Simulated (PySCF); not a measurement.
# BeF4 (-2): NMR shifts and electronic excitations in gas and solvents

Aim: compute the NMR shifts and electronic excitations of BeF4 (-2) (`[F][Be-2]([F])([F])[F]`), and see what a dielectric continuum does where one was used.

Programs: PySCF 2.14.0, with density-fitted response routines of our own. Each step states its level of theory. These are calculated values for one molecule, in the gas phase or a continuum, unless marked as measured. Atoms count from 0, in the outputs and in this text.

**The experiment to reproduce.**

From NMR Tables, Some representative 19F chemical shifts, Université de Montpellier facility copy: ¹⁹F shift of F0, F2, F3, F4 against CFCl3 (phase not stated) -163 ppm.

The results are compared with them further down.

### 1 Starting geometry

5 atoms, charge -2, multiplicity 1; geometry from: GFN2-xTB.

Bonds of the start (Å): F0–Be1 1.61, Be1–F2 1.61, Be1–F3 1.61, Be1–F4 1.61.

### 2 Relaxing the molecule at PBE0-D3(BJ)/def2-SVP

What the job is given:

```
{"job": {"xc": "PBE0", "basis": "def2-SVP", "d3": "d3bj", "grid": 1, "kind": "geom"}, "charge": -2, "multiplicity": 1}
F      1.578311    -0.172356     0.265617
Be     0.001778     0.000657    -0.003697
F     -0.311827     1.533638    -0.378642
F     -0.818074    -0.405685     1.320567
F     -0.441567    -0.953401    -1.221031
```

The program printed:

```text
step   0  E = -413.53551161  max force = 0.007544
step   1  E = -413.53587747  max force = 0.003556
step   2  E = -413.53607248  max force = 0.000801
step   3  E = -413.53608675  max force = 0.000264
optimisation converged
```

It took 12 s on 1 thread, shared host.

Along the way:

| step | energy from step 0 (eV) | largest force component (eV/Å) |
| --- | --- | --- |
| 0 | 0.0000 | 0.3879 |
| 1 | -0.0100 | 0.1829 |
| 2 | -0.0153 | 0.0412 |
| 3 | -0.0157 | 0.0136 |

Close pairs (by a distance rule), those that changed most:

| bond | before (Å) | after (Å) | change (Å) |
| --- | --- | --- | --- |
| Be1–F3 | 1.610 | 1.587 | -0.023 |
| Be1–F2 | 1.609 | 1.587 | -0.022 |
| F0–Be1 | 1.609 | 1.587 | -0.021 |
| Be1–F4 | 1.609 | 1.588 | -0.021 |

The final coordinates are the input of the step that follows.

| at the end point | value |
| --- | --- |
| point group (found at 0.08 Å tolerance) | Td |
| rotational constants (GHz, main isotopes) | 3.972, 3.962, 3.942 |

### 3 Nuclear shieldings: PBE0/pcSseg-1 in chloroform

What the job is given:

```
{"job": {"kind": "nmr", "xc": "PBE0", "basis": "pcSseg-1", "solvent": "chloroform", "pop": true}, "charge": -2, "multiplicity": 1}
F     -0.978273    -0.238459     1.221797
Be     0.002214     0.000763    -0.003404
F     -0.644204     1.064631    -0.988313
F      0.231130    -1.370196    -0.769371
F      1.398022     0.546283     0.521629
```

Method: GIAO PBE0/pcSseg-1 NMR shielding, non-relativistic, IEF-PCM chloroform.

The program printed:

```text
coarse grid: 5408 points
cycle   1  E = -413.8937586046  dE = -3.043e-01  |g| = 1.208e+00  |ddm| = 1.526e+00
cycle   2  E = -413.7371135332  dE =  1.566e-01  |g| = 1.662e+00  |ddm| = 1.307e+00
cycle   3  E = -414.1179734088  dE = -3.809e-01  |g| = 2.799e-02  |ddm| = 7.255e-01
cycle   4  E = -414.1180846585  dE = -1.112e-04  |g| = 8.897e-03  |ddm| = 2.256e-02
cycle   5  E = -414.1180963474  dE = -1.169e-05  |g| = 6.778e-04  |ddm| = 4.376e-03
cycle   6  E = -414.1180964060  dE = -5.857e-08  |g| = 4.086e-04  |ddm| = 5.142e-04
final grid: 57448 points
cycle   7  E = -414.1560528209  dE = -1.638e-04  |g| = 3.124e-03  |ddm| = 1.782e-02
cycle   8  E = -414.1560531422  dE = -3.213e-07  |g| = 3.068e-03  |ddm| = 2.815e-03
cycle   9  E = -414.1560543573  dE = -1.215e-06  |g| = 5.594e-04  |ddm| = 1.462e-03
cycle  10  E = -414.1560543968  dE = -3.954e-08  |g| = 8.670e-05  |ddm| = 2.495e-04
cycle  11  E = -414.1560543976  dE = -7.617e-10  |g| = 4.922e-05  |ddm| = 5.676e-05
cycle  12  E = -414.1560543979  dE = -3.247e-10  |g| = 1.964e-06  |ddm| = 2.036e-05
converged SCF energy = -414.1560543979

GIAO shielding tensors (ppm)
atom      isotropic    diamagn.    paramagn.     s11        s22        s33       span
  0 F      390.336     480.242     -89.906    360.732    361.086    449.190     88.458
  1 Be     111.709     140.886     -29.177    111.605    111.731    111.791      0.186
  2 F      390.403     480.243     -89.839    360.842    361.156    449.213     88.370
  3 F      390.324     480.237     -89.913    360.670    361.128    449.174     88.504
  4 F      390.474     480.233     -89.759    360.895    361.264    449.262     88.367
```

Wall time 8.2 s (1 thread, shared host).

The references, computed at this level on geometries of the same kind, shield at (ppm): ¹⁹F CFCl3 179.6. Their shielding less the atom's gives the shift. The references are single molecules in the same continuum, so shifts against H2O, NH3, PH3, H3PO4 or CFCl3 are not on the usual liquid scales and can be off by tens of ppm. Atoms listed in one row are averaged.

| atoms | environment | σ (ppm) | δ (ppm) | measured |
| --- | --- | --- | --- | --- |
| F0, F2, F3, F4 | fluorine bonded to Be | 390.4 | -210.8 | -163.0 |
| Be1 | Be bonded to 4 F | 112 | – | – |

Measured values: NMR Tables, Some representative 19F chemical shifts, Université de Montpellier facility copy, against CFCl3.

The run also stored atomic charges by several schemes (e):

| atoms | Mulliken | IAO | Hirshfeld | ESP fit |
| --- | --- | --- | --- | --- |
| F0, F2, F3, F4 | -0.71 | -0.90 | -0.51 | -0.72 |
| Be1 | 0.83 | 1.61 | 0.04 | 0.89 |

Mayer bond orders: F0–Be1 0.53, Be1–F2 0.53, Be1–F3 0.53, Be1–F4 0.53.

### 4 Shielding tensors: PBE0/pcSseg-1 in cyclohexane

What the job is given:

```
{"job": {"kind": "nmr", "xc": "PBE0", "basis": "pcSseg-1", "solvent": "cyclohexane", "pop": false}, "charge": -2, "multiplicity": 1}
F     -0.978273    -0.238459     1.221797
Be     0.002214     0.000763    -0.003404
F     -0.644204     1.064631    -0.988313
F      0.231130    -1.370196    -0.769371
F      1.398022     0.546283     0.521629
```

With the program's defaults for keys left out, this is: GIAO PBE0/pcSseg-1 NMR shielding, non-relativistic, IEF-PCM cyclohexane.

The program printed:

```text
coarse grid: 5408 points
cycle   1  E = -413.7839627282  dE = -1.947e-01  |g| = 1.208e+00  |ddm| = 1.526e+00
cycle   2  E = -413.6284867133  dE =  1.555e-01  |g| = 1.660e+00  |ddm| = 1.312e+00
cycle   3  E = -414.0083639479  dE = -3.799e-01  |g| = 2.982e-02  |ddm| = 7.277e-01
cycle   4  E = -414.0084953402  dE = -1.314e-04  |g| = 9.675e-03  |ddm| = 2.503e-02
cycle   5  E = -414.0085089820  dE = -1.364e-05  |g| = 7.173e-04  |ddm| = 4.658e-03
cycle   6  E = -414.0085090519  dE = -6.986e-08  |g| = 4.072e-04  |ddm| = 5.435e-04
final grid: 57448 points
cycle   7  E = -414.0464681371  dE = -1.636e-04  |g| = 3.151e-03  |ddm| = 1.778e-02
cycle   8  E = -414.0464684471  dE = -3.100e-07  |g| = 3.107e-03  |ddm| = 2.855e-03
cycle   9  E = -414.0464696960  dE = -1.249e-06  |g| = 5.604e-04  |ddm| = 1.483e-03
cycle  10  E = -414.0464697356  dE = -3.961e-08  |g| = 8.809e-05  |ddm| = 2.512e-04
cycle  11  E = -414.0464697364  dE = -8.042e-10  |g| = 4.871e-05  |ddm| = 5.770e-05
cycle  12  E = -414.0464697367  dE = -3.195e-10  |g| = 2.128e-06  |ddm| = 2.028e-05
converged SCF energy = -414.0464697367

GIAO shielding tensors (ppm)
atom      isotropic    diamagn.    paramagn.     s11        s22        s33       span
  0 F      389.520     480.484     -90.964    359.225    359.581    449.753     90.528
  1 Be     111.764     140.753     -28.989    111.660    111.786    111.845      0.186
  2 F      389.605     480.487     -90.881    359.354    359.687    449.775     90.421
  3 F      389.516     480.479     -90.963    359.160    359.654    449.735     90.575
  4 F      389.668     480.476     -90.809    359.405    359.775    449.823     90.418
```

Run time: 6.7 s. Hardware: 1 thread, shared host.

Key values: σ F0 389.6, Be1 112 ppm (means over like atoms).

### 5 Nuclear shieldings: WP04/pcSseg-1 in chloroform

What the job is given:

```
{"job": {"kind": "nmr", "xc": "WP04", "basis": "pcSseg-1", "solvent": "chloroform", "pop": false}, "charge": -2, "multiplicity": 1}
F     -0.978273    -0.238459     1.221797
Be     0.002214     0.000763    -0.003404
F     -0.644204     1.064631    -0.988313
F      0.231130    -1.370196    -0.769371
F      1.398022     0.546283     0.521629
```

With the program's defaults for keys left out, this is: GIAO WP04/pcSseg-1 NMR shielding, non-relativistic, IEF-PCM chloroform.

The program printed:

```text
coarse grid: 5408 points
cycle   1  E = -421.3224875889  dE = -2.233e-01  |g| = 1.830e+00  |ddm| = 1.511e+00
cycle   2  E = -420.7318511739  dE =  5.906e-01  |g| = 2.747e+00  |ddm| = 1.981e+00
cycle   3  E = -421.7952329393  dE = -1.063e+00  |g| = 5.395e-02  |ddm| = 1.251e+00
cycle   4  E = -421.7957604832  dE = -5.275e-04  |g| = 1.281e-02  |ddm| = 4.154e-02
cycle   5  E = -421.7957841432  dE = -2.366e-05  |g| = 2.317e-03  |ddm| = 6.821e-03
cycle   6  E = -421.7957847071  dE = -5.639e-07  |g| = 1.064e-03  |ddm| = 1.108e-03
final grid: 57448 points
cycle   7  E = -421.8417473326  dE = -2.987e-04  |g| = 8.007e-03  |ddm| = 2.338e-02
cycle   8  E = -421.8417407511  dE =  6.581e-06  |g| = 1.076e-02  |ddm| = 7.681e-03
cycle   9  E = -421.8417560044  dE = -1.525e-05  |g| = 6.677e-04  |ddm| = 4.472e-03
cycle  10  E = -421.8417560579  dE = -5.345e-08  |g| = 1.535e-04  |ddm| = 3.093e-04
cycle  11  E = -421.8417560591  dE = -1.185e-09  |g| = 1.276e-04  |ddm| = 1.145e-04
cycle  12  E = -421.8417560613  dE = -2.169e-09  |g| = 3.611e-06  |ddm| = 5.071e-05
cycle  13  E = -421.8417560613  dE = -3.183e-12  |g| = 2.392e-07  |ddm| = 2.210e-06
converged SCF energy = -421.8417560613

GIAO shielding tensors (ppm)
atom      isotropic    diamagn.    paramagn.     s11        s22        s33       span
  0 F      403.645     483.279     -79.634    377.006    377.311    456.619     79.613
  1 Be     110.641     139.934     -29.292    110.533    110.663    110.728      0.196
  2 F      403.688     483.284     -79.596    377.074    377.345    456.646     79.572
  3 F      403.625     483.278     -79.652    376.932    377.335    456.610     79.678
  4 F      403.750     483.276     -79.525    377.110    377.445    456.695     79.585
```

Wall time 6.7 s (1 thread, shared host).

This run: σ F0 403.7, Be1 111 ppm (means over like atoms).

### 6 Shielding tensors: wB97X-D/pcSseg-1 in chloroform

What the job is given:

```
{"job": {"kind": "nmr", "xc": "wB97X-D", "basis": "pcSseg-1", "solvent": "chloroform", "pop": false}, "charge": -2, "multiplicity": 1}
F     -0.978273    -0.238459     1.221797
Be     0.002214     0.000763    -0.003404
F     -0.644204     1.064631    -0.988313
F      0.231130    -1.370196    -0.769371
F      1.398022     0.546283     0.521629
```

Method: GIAO wB97X-D/pcSseg-1 NMR shielding, non-relativistic, IEF-PCM chloroform.

The program printed:

```text
coarse grid: 5408 points
cycle   1  E = -414.1786614719  dE = -3.960e-01  |g| = 1.227e+00  |ddm| = 1.493e+00
cycle   2  E = -414.1661900857  dE =  1.247e-02  |g| = 1.385e+00  |ddm| = 1.111e+00
cycle   3  E = -414.4132770462  dE = -2.471e-01  |g| = 3.336e-02  |ddm| = 5.320e-01
cycle   4  E = -414.4136169072  dE = -3.399e-04  |g| = 4.911e-03  |ddm| = 3.933e-02
cycle   5  E = -414.4136285341  dE = -1.163e-05  |g| = 1.118e-03  |ddm| = 8.247e-03
cycle   6  E = -414.4136292138  dE = -6.796e-07  |g| = 2.318e-04  |ddm| = 2.341e-03
final grid: 57448 points
cycle   7  E = -414.4566243325  dE = -1.573e-04  |g| = 1.502e-02  |ddm| = 2.307e-02
cycle   8  E = -414.4566221482  dE =  2.184e-06  |g| = 1.589e-02  |ddm| = 1.172e-02
cycle   9  E = -414.4566538428  dE = -3.169e-05  |g| = 3.301e-04  |ddm| = 6.061e-03
cycle  10  E = -414.4566538641  dE = -2.130e-08  |g| = 1.001e-04  |ddm| = 2.674e-04
cycle  11  E = -414.4566538655  dE = -1.424e-09  |g| = 5.348e-05  |ddm| = 8.047e-05
cycle  12  E = -414.4566538659  dE = -3.934e-10  |g| = 7.298e-06  |ddm| = 2.492e-05
converged SCF energy = -414.4566538659

GIAO shielding tensors (ppm)
atom      isotropic    diamagn.    paramagn.     s11        s22        s33       span
  0 F      395.601     480.593     -84.992    367.737    368.028    451.039     83.302
  1 Be     112.833     140.563     -27.730    112.721    112.856    112.920      0.199
  2 F      395.657     480.598     -84.941    367.821    368.094    451.055     83.234
  3 F      395.580     480.595     -85.015    367.667    368.052    451.019     83.353
  4 F      395.732     480.586     -84.855    367.895    368.195    451.105     83.210
```

Wall time 8 s (1 thread, shared host).

Key values: σ F0 395.6, Be1 113 ppm (means over like atoms).

[end of part 1 of 2]
